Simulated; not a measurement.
**PIr2: one candidate structure**

Where does PIr2 go from the start given, AlB2 type (P6/mmm, No. 191)?

Computed with an electronic-structure code (DFT PBE, scalar-relativistic, plane waves, PAW, unless a step's input says otherwise).

## Step 1: The starting structure

It takes space group P6/mmm (No. 191, hexagonal). Conventional cell: a = 3.529 Å, b = 3.529 Å, c = 3.810 Å, α = 90.00°, β = 90.00°, γ = 120.00°. Around P (site symmetry 6/mmm) lie 12 Ir at 2.79 Å. Ir (site symmetry -6m2) has 3 Ir at 2.04 Å and 6 P at 2.79 Å as nearest neighbours.

Coordinates:

```xyz
3
Lattice="3.5289 0.0000 0.0000 -1.7644 3.0561 0.0000 0.0000 0.0000 3.8102" Properties=species:S:1:pos:R:3 pbc="T T T"
P     0.0000    0.0000    0.0000
Ir    0.0000    2.0374    1.9051
Ir    1.7644    1.0187    1.9051
```

This is candidate A: AlB2 type (P6/mmm, No. 191).

## Step 2: Probe: one point at the start (candidate A)

The input, input.yaml:

```yaml
crystal:
  lattice:
    - [3.5288684502, 0.0, 0.0]
    - [-1.7644342251, 3.0560897245, 0.0]
    - [0.0, 0.0, 3.8102400209]
  atoms:
    - { symbol: P, position: [0.0, 0.0, 0.0] }
    - { symbol: Ir, position: [0.3333333333, 0.6666666667, 0.5] }
    - { symbol: Ir, position: [0.6666666667, 0.3333333333, 0.5] }
basis:
  ecutwfc: 420
kpoints:
  mp_grid: { grid: [6, 6, 6] }
hamiltonian:
  xc: pbe
scf:
  occupations: { method: gaussian, width: 0.1 }
  lower_state_search: "off"
output:
  forces: true
  stress: true
  eigenvalues: true
```

Command:

```bash
$ dft run input.yaml --threads 1 --pin off --max-ram 2560MiB --backend cpu --events-out ev --progress --plain --runs-dir out
```

The log of the run, cut to the lines that bear on the results:

```text
[...]
SCF converged after 6 iterations
Free energy (F): -24615.174357 eV
[...]
E sigma→0 (E₀):  -24615.170862 eV
Entropy (-TS):   -0.006990 eV (-2.330 meV/atom)
Fermi energy:    22.202618 eV
[...]
--- Forces (eV/Å), atoms counted from 1 ---
  atom   1  P     -0.00000000     0.00000000     0.00000000
  atom   2  Ir    -0.00000000     0.00000000     0.00000000
  atom   3  Ir     0.00000000    -0.00000000     0.00000000
[...]
--- Stress (GPa, compression-positive) ---
      223.127418       0.000000       0.000000
        0.000000     223.127418       0.000000
        0.000000       0.000000       5.623782
  P = ⅓ Tr σ = 150.6262 GPa (1506.262 kbar)
--- Band table (eV; the first three rows and the last of 28) ---
  k-point 0: bands = ["-71.9342", "-70.8735", "-30.6762", "-30.6762", "-28.5199", "-27.4560", "-27.1927", "-27.1927", "7.9855", "13.3124", "15.5286", "15.5286", "16.3521", "16.3521", "17.9325", "17.9325", "18.5611", "20.8567", "20.8567", "21.2882", "22.2759", "23.5495", "23.5495", "27.8673"]
[...]
```

Wall time 0.8 s (1 thread of Intel Xeon 6975P-C (Granite Rapids), shared host); peak memory 0.35 GiB.

The probe gives pressure 150.6 GPa, largest force 0.00 eV/Å, gap on this mesh none (metal). Stress or forces are large, so a loose relaxation on a coarse mesh comes first.

## Step 3: Coarse relaxation (candidate A)

input.yaml, as its differences from that of step 2:

```diff
@@ -12,3 +12,3 @@
 kpoints:
-  mp_grid: { grid: [6, 6, 6] }
+  mp_grid: { grid: [6, 6, 4] }
 hamiltonian:
@@ -22 +22,6 @@
   eigenvalues: true
+relax:
+  adjacent_minimum: "off"
+  f_tol: 0.04
+  max_steps: 70
+  cell: { stress_tol: 0.4 }
```

Command:

```bash
$ dft run input.yaml --threads 1 --pin off --max-ram 2560MiB --backend cpu --events-out ev --progress --plain --runs-dir out
```

The log of the run:

```text
Warning: RAYON_NUM_THREADS=1 ignored (pool sized by the plan → 1); use --threads N
Engine: dft, x86_64-unknown-linux-gnu
Pseudopotentials: kind: paw
Pseudopotential: P, paw, valence charge 5, recommended cutoff 420 eV (normal), P.paw
Pseudopotential: Ir, paw, valence charge 17, recommended cutoff 420 eV (normal), Ir.paw
Functional definition: PBE
  parameter kappa = 0.804
  parameter beta = 0.06672455060314922
  exchange = pbe_x(kappa = kappa, mu = beta*pi^2/3)
  correlation = pbe_c(beta = beta)
Crystal: 3 atoms, lattice volume = 41.092 Å³
Basis set: ecut = 420 eV, 787 PW (Γ), exchange–correlation on 48×48×54 points (8 copies of the dense FFT grid, shifted against one another)
Bands: 24, of which v1, the nominal top of the filled ones, is band 20 counted from 1 (19 counted from 0)
Symmetry: 24 space group operations
Space group: P6/mmm (ITA 191), of the structure as read, at distance tolerance 3.5e-5 Å
k-points: 21 of 144
Non-local potential: P, projectors of the file, l = 0: 2, l = 1: 2, l = 2: 2
Non-local potential: Ir, projectors of the file, l = 0: 3, l = 1: 2, l = 2: 2, l = 3: 1
PAW form: soft (Blöchl's): semilocal exchange-correlation on the pseudo side does not see the compensation charge
PAW one-centre angular grid: P, 110 points (default); XC on 64 Gauss nodes
PAW one-centre angular grid: Ir, 590 points (default); XC on 64 Gauss nodes
Initial density: superposition of atomic densities (neutral atoms: chi_scale 0, normalization atom), corrected by the library's trained network
Initial wavefunctions: pseudopotential atomic-orbital guess
Functional: x = pbe(κ = 0.804, μ = 0.2195149727645171), c = pbe(β = 0.06672455060314922)
SCF iter   1: F=—  HF=-24615.222896 eV  |F-HF|=—  |Δ(HF+E_count)|=         —  Δρ=1.35e-2  dr2=4.15e-2  ethr=1.77e-3  ⟨swp⟩=5.1  Hψ=2183  notcnv=0
preconditioner: auto → Kerker (q_TF=auto, 2.705 Å⁻¹)  [metal: Δε(μ)=0.095 eV  Ē_g=8.776 eV  σ=0.100 eV  W_gap=0.47  n_scr=20 (ndim 8)  ℏωp=27.8 eV  f_vac=0.000  D(μ)=2.01/eV (n_scr^D=20)]
SCF iter   2: F=—  HF=-24615.219065 eV  |F-HF|=—  |Δ(HF+E_count)|=   3.83e-3  Δρ=7.73e-3  dr2=1.72e-2  ethr=1.06e-4  ⟨swp⟩=1.0  Hψ=672  notcnv=0
preconditioner: auto → Resta (q_TF=auto, 2.705 Å⁻¹)  ε∞=11.0  [insulator: Δε(μ)=0.105 eV  Ē_g=8.772 eV  σ=0.100 eV  W_gap=0.51  n_scr=20 (ndim 8)  ℏωp=27.8 eV  f_vac=0.000  D(μ)=1.96/eV (n_scr^D=20)  ε∞_Penn≈11.0]
SCF iter   3: F=—  HF=-24615.213063 eV  |F-HF|=—  |Δ(HF+E_count)|=   6.00e-3  Δρ=9.87e-4  dr2=5.16e-4  ethr=4.41e-5  ⟨swp⟩=2.1  Hψ=680  notcnv=0
SCF iter   4: F=—  HF=-24615.212938 eV  |F-HF|=—  |Δ(HF+E_count)|=   1.24e-4  Δρ=2.58e-4  dr2=3.18e-5  ethr=1.32e-6  ⟨swp⟩=2.0  Hψ=720  notcnv=0
SCF iter   5: F=—  HF=-24615.212945 eV  |F-HF|=—  |Δ(HF+E_count)|=   6.90e-6  Δρ=4.32e-5  dr2=5.70e-7  ethr=8.14e-8  ⟨swp⟩=2.0  Hψ=738  notcnv=0
SCF iter   6: F=-24615.212945 eV  HF=-24615.212945 eV  |F-HF|=2.50e-9  |Δ(HF+E_count)|=   9.66e-8  Δρ=6.51e-6  dr2=1.16e-8  ethr=2.56e-10  ⟨swp⟩=5.8  Hψ=2034  notcnv=0
SCF 1 converged in 6 iterations: F = -24615.212945 eV  dr2 = 1.16e-8
relax step   1: F+E_penalty+E_count = -24615.21294531 eV  Δ(F+E_penalty+E_count) = +0.000e0 eV  max|allowed force component| = 1.419e-16 eV/Å  Δτ_max = 0.0000 Å  P = +150.235 GPa  Ω = 41.092 Å³  (6 SCF iters, dr2 threshold 1.00e-7 eV, accepted)
Crystal: 3 atoms, lattice volume = 45.220 Å³
Basis set: ecut = 420 eV, 877 PW (Γ), exchange–correlation on 48×48×54 points (8 copies of the dense FFT grid, shifted against one another)
Initial density: handed on by an earlier stage of this run
Initial wavefunctions: those handed on with the density
iter 1 solved again at ethr=9.18e-5 eV; its pass at ethr=3.10e-3 eV (dr2=3.58e-2 eV) is discarded
SCF iter   1: F=—  HF=-24619.532478 eV  |F-HF|=—  |Δ(HF+E_count)|=         —  Δρ=9.20e-3  dr2=3.50e-2  ethr=9.18e-5  ⟨swp⟩=1.0  Hψ=2911  notcnv=0
preconditioner: auto → Kerker (q_TF=auto, 2.662 Å⁻¹)  [metal: Δε(μ)=0.054 eV  Ē_g=7.830 eV  σ=0.100 eV  W_gap=0.30  n_scr=20 (ndim 8)  ℏωp=26.5 eV  f_vac=0.000  D(μ)=2.62/eV (n_scr^D=20)]
SCF iter   2: F=—  HF=-24619.528177 eV  |F-HF|=—  |Δ(HF+E_count)|=   4.30e-3  Δρ=4.90e-3  dr2=1.01e-2  ethr=8.97e-5  ⟨swp⟩=1.1  Hψ=536  notcnv=0
SCF iter   3: F=—  HF=-24619.525789 eV  |F-HF|=—  |Δ(HF+E_count)|=   2.39e-3  Δρ=8.98e-4  dr2=4.03e-4  ethr=2.60e-5  ⟨swp⟩=2.0  Hψ=732  notcnv=0
SCF iter   4: F=—  HF=-24619.525725 eV  |F-HF|=—  |Δ(HF+E_count)|=   6.34e-5  Δρ=1.80e-4  dr2=1.38e-5  ethr=1.03e-6  ⟨swp⟩=2.0  Hψ=734  notcnv=0
SCF iter   5: F=—  HF=-24619.525725 eV  |F-HF|=—  |Δ(HF+E_count)|=   5.39e-7  Δρ=4.53e-5  dr2=1.07e-6  ethr=3.53e-8  ⟨swp⟩=2.5  Hψ=698  notcnv=0
SCF iter   6: F=-24619.525725 eV  HF=-24619.525725 eV  |F-HF|=2.63e-8  |Δ(HF+E_count)|=   1.23e-7  Δρ=9.85e-6  dr2=7.77e-8  ethr=7.69e-10  ⟨swp⟩=5.0  Hψ=2018  notcnv=0
SCF 2 converged in 6 iterations: F = -24619.525725 eV  dr2 = 7.77e-8
relax step   2: F+E_penalty+E_count = -24619.52572486 eV  Δ(F+E_penalty+E_count) = -4.313e0 eV  max|allowed force component| = 4.379e-16 eV/Å  Δτ_max = 0.0000 Å  P = +78.391 GPa  Ω = 45.220 Å³  energy of the carried Pulay correction = -2.886e-3 eV  (6 SCF iters, dr2 threshold 3.00e-7 eV, accepted)
Crystal: 3 atoms, lattice volume = 48.447 Å³
Basis set: ecut = 420 eV, 937 PW (Γ), exchange–correlation on 48×48×54 points (8 copies of the dense FFT grid, shifted against one another)
iter 1 solved again at ethr=8.09e-5 eV; its pass at ethr=3.10e-3 eV (dr2=3.15e-2 eV) is discarded
SCF iter   1: F=—  HF=-24621.920734 eV  |F-HF|=—  |Δ(HF+E_count)|=         —  Δρ=8.07e-3  dr2=3.10e-2  ethr=8.09e-5  ⟨swp⟩=1.2  Hψ=2848  notcnv=0
preconditioner: auto → Kerker (q_TF=auto, 2.631 Å⁻¹)  [metal: Δε(μ)=0.079 eV  Ē_g=7.097 eV  σ=0.100 eV  W_gap=0.42  n_scr=20 (ndim 8)  ℏωp=25.6 eV  f_vac=0.000  D(μ)=2.22/eV (n_scr^D=20)]
SCF iter   2: F=—  HF=-24621.917664 eV  |F-HF|=—  |Δ(HF+E_count)|=   3.07e-3  Δρ=4.36e-3  dr2=9.26e-3  ethr=7.95e-5  ⟨swp⟩=1.0  Hψ=504  notcnv=0
SCF iter   3: F=—  HF=-24621.916029 eV  |F-HF|=—  |Δ(HF+E_count)|=   1.64e-3  Δρ=7.44e-4  dr2=2.79e-4  ethr=2.37e-5  ⟨swp⟩=2.4  Hψ=763  notcnv=0
SCF iter   4: F=—  HF=-24621.915973 eV  |F-HF|=—  |Δ(HF+E_count)|=   5.51e-5  Δρ=1.65e-4  dr2=1.46e-5  ethr=7.15e-7  ⟨swp⟩=2.5  Hψ=757  notcnv=0
SCF iter   5: F=—  HF=-24621.915976 eV  |F-HF|=—  |Δ(HF+E_count)|=   2.36e-6  Δρ=4.51e-5  dr2=1.09e-6  ethr=3.73e-8  ⟨swp⟩=2.2  Hψ=696  notcnv=0
SCF iter   6: F=-24621.915976 eV  HF=-24621.915976 eV  |F-HF|=1.50e-8  |Δ(HF+E_count)|=   1.91e-7  Δρ=7.58e-6  dr2=4.35e-8  ethr=7.69e-10  ⟨swp⟩=5.3  Hψ=2026  notcnv=0
SCF 3 converged in 6 iterations: F = -24621.915976 eV  dr2 = 4.35e-8
relax step   3: F+E_penalty+E_count = -24621.91597596 eV  Δ(F+E_penalty+E_count) = -2.390e0 eV  max|allowed force component| = 3.315e-17 eV/Å  Δτ_max = 0.0000 Å  P = +34.610 GPa  Ω = 48.447 Å³  energy of the carried Pulay correction = -5.174e-3 eV  (6 SCF iters, dr2 threshold 3.00e-7 eV, accepted)
[... from here on, the SCF cycles and remarks between the steps are left out ...]
relax step   4: F+E_penalty+E_count = -24623.03541248 eV  Δ(F+E_penalty+E_count) = -1.119e0 eV  max|allowed force component| = 3.161e-17 eV/Å  Δτ_max = 0.0000 Å  P = +7.461 GPa  Ω = 50.460 Å³  energy of the carried Pulay correction = -6.819e-3 eV  (6 SCF iters, dr2 threshold 3.00e-7 eV, accepted)
relax step   5: F+E_penalty+E_count = -24623.39172669 eV  Δ(F+E_penalty+E_count) = -3.563e-1 eV  max|allowed force component| = 9.252e-18 eV/Å  Δτ_max = 0.0000 Å  P = +1.688 GPa  Ω = 49.506 Å³  energy of the carried Pulay correction = -6.667e-3 eV  (6 SCF iters, dr2 threshold 3.00e-7 eV, accepted)
relax step   6: F+E_penalty+E_count = -24623.73546172 eV  Δ(F+E_penalty+E_count) = -3.437e-1 eV  max|allowed force component| = 1.388e-17 eV/Å  Δτ_max = 0.0000 Å  P = -0.862 GPa  Ω = 47.945 Å³  energy of the carried Pulay correction = -6.115e-3 eV  (6 SCF iters, dr2 threshold 3.00e-7 eV, accepted)
relax step   7: F+E_penalty+E_count = -24624.12178559 eV  Δ(F+E_penalty+E_count) = -3.863e-1 eV  max|allowed force component| = 1.480e-16 eV/Å  Δτ_max = 0.0000 Å  P = -1.354 GPa  Ω = 46.103 Å³  energy of the carried Pulay correction = -5.343e-3 eV  (6 SCF iters, dr2 threshold 3.00e-7 eV, accepted)
relax step   8: F+E_penalty+E_count = -24624.31586333 eV  Δ(F+E_penalty+E_count) = -1.941e-1 eV  max|allowed force component| = 7.401e-17 eV/Å  Δτ_max = 0.0000 Å  P = +2.031 GPa  Ω = 44.058 Å³  energy of the carried Pulay correction = -4.378e-3 eV  (6 SCF iters, dr2 threshold 3.00e-7 eV, accepted)
relax step   9: F+E_penalty+E_count = -24624.31554272 eV  Δ(F+E_penalty+E_count) = +3.206e-4 eV  max|allowed force component| = 1.480e-16 eV/Å  Δτ_max = 0.0000 Å  P = -2.721 GPa  Ω = 44.620 Å³  energy of the carried Pulay correction = -4.782e-3 eV  (6 SCF iters, dr2 threshold 3.00e-7 eV, accepted)
relax step  10: F+E_penalty+E_count = -24624.31919668 eV  Δ(F+E_penalty+E_count) = -3.654e-3 eV  max|allowed force component| = 1.480e-16 eV/Å  Δτ_max = 0.0000 Å  P = +0.193 GPa  Ω = 44.184 Å³  energy of the carried Pulay correction = -4.500e-3 eV  (6 SCF iters, dr2 threshold 3.00e-7 eV, accepted)
relax step  11: F+E_penalty+E_count = -24624.31927748 eV  Δ(F+E_penalty+E_count) = -8.080e-5 eV  max|allowed force component| = 1.480e-16 eV/Å  Δτ_max = 0.0000 Å  P = -0.006 GPa  Ω = 44.238 Å³  energy of the carried Pulay correction = -4.528e-3 eV  (6 SCF iters, dr2 threshold 3.00e-7 eV, accepted)
relax step  12: F+E_penalty+E_count = -24624.52509443 eV  Δ(F+E_penalty+E_count) = -2.058e-1 eV  max|allowed force component| = 1.110e-16 eV/Å  Δτ_max = 0.0000 Å  P = +6.690 GPa  Ω = 44.238 Å³  stress off target by 9.84e0 GPa  SCF on the basis re-selected at this cell (its energy is not comparable with the rows above)  (6 SCF iters)
relax step  13: F+E_penalty+E_count = -24624.55990820 eV  Δ(F+E_penalty+E_count) = -3.481e-2 eV  max|allowed force component| = 7.401e-17 eV/Å  Δτ_max = 0.0000 Å  P = +1.494 GPa  Ω = 45.029 Å³  energy of the carried Pulay correction = -3.981e-4 eV  (6 SCF iters, dr2 threshold 3.00e-7 eV, accepted)
relax step  14: F+E_penalty+E_count = -24624.56178219 eV  Δ(F+E_penalty+E_count) = -1.874e-3 eV  max|allowed force component| = 4.318e-17 eV/Å  Δτ_max = 0.0000 Å  P = +0.117 GPa  Ω = 45.260 Å³  energy of the carried Pulay correction = -5.274e-4 eV  (6 SCF iters, dr2 threshold 3.00e-7 eV, accepted)
iter 1 solved again at ethr=8.62e-8 eV; its pass at ethr=3.10e-3 eV (dr2=3.36e-5 eV) is discarded
SCF iter   1: F=—  HF=-24624.562163 eV  |F-HF|=—  |Δ(HF+E_count)|=         —  Δρ=2.17e-4  dr2=7.86e-7  ethr=8.62e-8  ⟨swp⟩=3.0  Hψ=3397  notcnv=0
preconditioner: auto → none  [insulator: Δε(μ)=0.106 eV  Ē_g=6.769 eV  σ=0.100 eV  W_gap=0.50  n_scr=8 (ndim 8)  ℏωp=26.5 eV  f_vac=0.000  D(μ)=1.92/eV (n_scr^D=8)  ε∞_Penn≈16.3]
SCF iter   2: F=—  HF=-24624.562195 eV  |F-HF|=—  |Δ(HF+E_count)|=   3.21e-5  Δρ=1.08e-4  dr2=1.71e-7  ethr=2.02e-9  ⟨swp⟩=1.3  Hψ=607  notcnv=0
SCF iter   3: F=—  HF=-24624.562206 eV  |F-HF|=—  |Δ(HF+E_count)|=   1.12e-5  Δρ=7.34e-6  dr2=3.50e-9  ethr=4.37e-10  ⟨swp⟩=2.0  Hψ=900  notcnv=0
iter 4 did not close the SCF: its close was put off for the readings that it lacked (scf_convergence_deferred on its scf_iter line)
SCF iter   4: F=-24624.562206 eV  HF=-24624.562206 eV  |F-HF|=1.34e-9  |Δ(HF+E_count)|=   4.68e-8  Δρ=1.29e-6  dr2=8.20e-11  ethr=8.98e-12  ⟨swp⟩=3.0  Hψ=939  notcnv=0
iter 5 did not close the SCF: its close was put off for the readings that it lacked (scf_convergence_deferred on its scf_iter line)
SCF iter   5: F=-24624.562206 eV  HF=-24624.562206 eV  |F-HF|=1.09e-11  |Δ(HF+E_count)|=   1.34e-9  Δρ=1.53e-7  dr2=5.56e-12  ethr=1.00e-12  ⟨swp⟩=1.0  Hψ=504  notcnv=0
SCF iter   6: F=-24624.562206 eV  HF=-24624.562206 eV  |F-HF|=7.28e-12  |Δ(HF+E_count)|=  1.09e-11  Δρ=1.51e-8  dr2=2.42e-14  ethr=1.00e-12  ⟨swp⟩=1.0  Hψ=1093  notcnv=0
SCF 15 converged in 6 iterations: F = -24624.562206 eV  dr2 = 2.42e-14
relax step  15: F+E_penalty+E_count = -24624.56220610 eV  Δ(F+E_penalty+E_count) = -4.239e-4 eV  max|allowed force component| = 4.934e-17 eV/Å  Δτ_max = 0.0000 Å  P = +0.089 GPa  Ω = 45.260 Å³  stress off target by 1.24e-1 GPa  SCF on the basis re-selected at this cell (its energy is not comparable with the rows above)  (6 SCF iters)
basis re-selected at this cell: Δ(F+E_penalty+E_count) = -4.239e-4 eV, ΔP = -0.028 GPa vs the last step (what re-selecting the basis moved, of the pressure what is left beyond the Pulay correction that the steps carried, after the strain that the cell walked since its last selection, with what the two solves' SCF thresholds leave and, on support functions, any second-order correction that the steps lacked; it is no measure of the basis error at this ecutwfc). This SCF's stress stands 1.24e-1 GPa from its target on what of the cell is left free (relax.cell.stress_tol is 4.00e-1 GPa) and its largest allowed force component is 4.93e-17 eV/Å (relax.f_tol is 4.00e-2 eV/Å): within both
SCF converged after 6 iterations
Free energy (F): -24624.562206 eV
Harris-Foulkes:  -24624.562206 eV  (|F-HF|=7.28e-12)
Internal energy: -24624.552595 eV  (E = F + TS)
E sigma→0 (E₀):  -24624.557401 eV
Entropy (-TS):   -0.009611 eV (-3.204 meV/atom)
Fermi energy:    19.319092 eV
--- Per-component energies (eV) ---
  E_band       = -302.895047
  E_kinetic    = 1314.549059
  E_local      = -3115.118872  (includes V_loc(G=0)·N_el)
  E_nonlocal   = 181.242138
  E_hartree    = 1223.959993
  E_xc         = -595.893540
  E_vxc        = -659.041819  (∫ρ·V_xc dr)
  E_paw        = -19016.800269  (= ΣΔE_a)
  E_vpaw       = -472.445669  (= ΣTr[D̂ρ^β])
  E_aug_tail   = 0.000127  (compensation charges beyond the density's cutoff)
  E_ewald      = -4616.491231
  E_smearing   = -0.009611  (= −TS)
  E_closure    = 0.000000  (closes the sum)
  Σ components = -24624.562206   (vs F -24624.562206, Δ=0.00e0)
--- Forces (eV/Å), atoms counted from 1 ---
  atom   1  P      0.00000000    -0.00000000     0.00000000
  atom   2  Ir     0.00000000     0.00000000     0.00000000
  atom   3  Ir     0.00000000    -0.00000000     0.00000000
  max |Σ_I F_I| component: 1.48e-16 eV/Å
--- Stress (GPa, compression-positive) ---
        0.123754       0.000000       0.000000
        0.000000       0.123754       0.000000
        0.000000       0.000000       0.020200
  P = ⅓ Tr σ = 0.0892 GPa (0.892 kbar)
--- Band table (eV; the first three rows and the last of 21) ---
  k-point 0: bands = ["-73.0129", "-72.9144", "-30.3035", "-30.3035", "-29.6808", "-29.6808", "-29.5396", "-29.4052", "5.7231", "13.2963", "13.2963", "13.7297", "15.4671", "15.7863", "15.7863", "16.5800", "17.3832", "17.3832", "19.4038", "19.4038", "21.8758", "21.8758", "22.3221", "22.6707"]
  k-point 1: bands = ["-73.0051", "-72.9070", "-30.2864", "-30.2864", "-29.7061", "-29.6675", "-29.6675", "-29.5581", "6.9162", "13.9617", "13.9617", "14.0855", "15.1186", "15.1186", "16.4123", "16.4123", "17.2807", "17.7962", "17.8429", "17.8429", "19.2302", "22.1715", "22.1715", "25.5568"]
  k-point 2: bands = ["-72.9974", "-72.8996", "-30.2691", "-30.2691", "-29.8693", "-29.7081", "-29.6542", "-29.6542", "9.6773", "10.8078", "14.1183", "14.1183", "15.4167", "15.4167", "15.9161", "15.9161", "16.4027", "16.4027", "18.6709", "21.4741", "21.9884", "21.9884", "22.1530", "24.1304"]
  k-point 20: bands = ["-72.9486", "-72.9486", "-30.3404", "-29.9649", "-29.9649", "-29.7889", "-29.7889", "-29.5792", "9.2177", "12.0703", "13.6621", "13.6621", "14.9318", "14.9318", "16.0635", "16.2736", "18.3483", "18.3483", "18.3833", "20.5460", "20.5460", "20.8518", "22.7981", "22.7981"]
--- Relaxed structure (13 steps of the walk, 13 accepted, 2 SCFs on fresh bases) ---
  F+E_penalty+E_count = -24624.56220610 eV   max|allowed force component| = 4.934e-17 eV/Å   (the final SCF, on the basis selected at the relaxed cell)
  cell:  # Å, volume = 45.2603 Å³
    - [4.334787120577606, 3.0920676114886787e-34, 0.0]
    - [-2.167393560288803, 3.7540357664178057, 0.0]
    - [0.0, 0.0, 2.78132177761907]
  atoms:
    - { symbol: P, position: [-6.761148154448424e-35, -1.8490072165086829e-35, 0.0] }
    - { symbol: Ir, position: [0.3333333333333333, 0.6666666666666666, 0.5] }
    - { symbol: Ir, position: [0.6666666666666665, 0.3333333333333333, 0.5] }
```

Wall time 11 s (1 thread of Intel Xeon 6975P-C (Granite Rapids), shared host); peak memory 0.36 GiB.

The steps of the relaxation:

```csv
step,energy from step 1 (eV/cell),largest force component (eV/Å),pressure (GPa),volume (Å³)
1,0.0000,0.0000,150.23,41.09
2,-4.3128,0.0000,78.39,45.22
3,-6.7030,0.0000,34.61,48.45
4,-7.8225,0.0000,7.46,50.46
5,-8.1788,0.0000,1.69,49.51
6,-8.5225,0.0000,-0.86,47.94
7,-8.9088,0.0000,-1.35,46.10
8,-9.1029,0.0000,2.03,44.06
9,-9.1026,0.0000,-2.72,44.62
10,-9.1063,0.0000,0.19,44.18
11,-9.1063,0.0000,-0.01,44.24
12,-9.3121,0.0000,6.69,44.24
13,-9.3470,0.0000,1.49,45.03
14,-9.3488,0.0000,0.12,45.26
15,-9.3493,0.0000,0.09,45.26
```

Step 1 is the start. Steps 12, 15 each repeat the geometry before them on a plane-wave basis chosen anew, so the energy can jump there without any move.

|  | before | after | change |
| --- | --- | --- | --- |
| a (Å) | 3.529 | 4.335 | +22.8 % |
| b (Å) | 3.529 | 4.335 | +22.8 % |
| c (Å) | 3.810 | 2.781 | -27.0 % |
| volume (Å³/atom) | 13.70 | 15.09 | +10.1 % |
| shortest distance (Å) | 2.037 | 2.503 | +22.8 % |
| space group (0.01 Å) | P6/mmm | P6/mmm | same |

Forces and stress were held to the start's 24 operations: a distortion of lower symmetry was not tested.

[end of part 1 of 4]
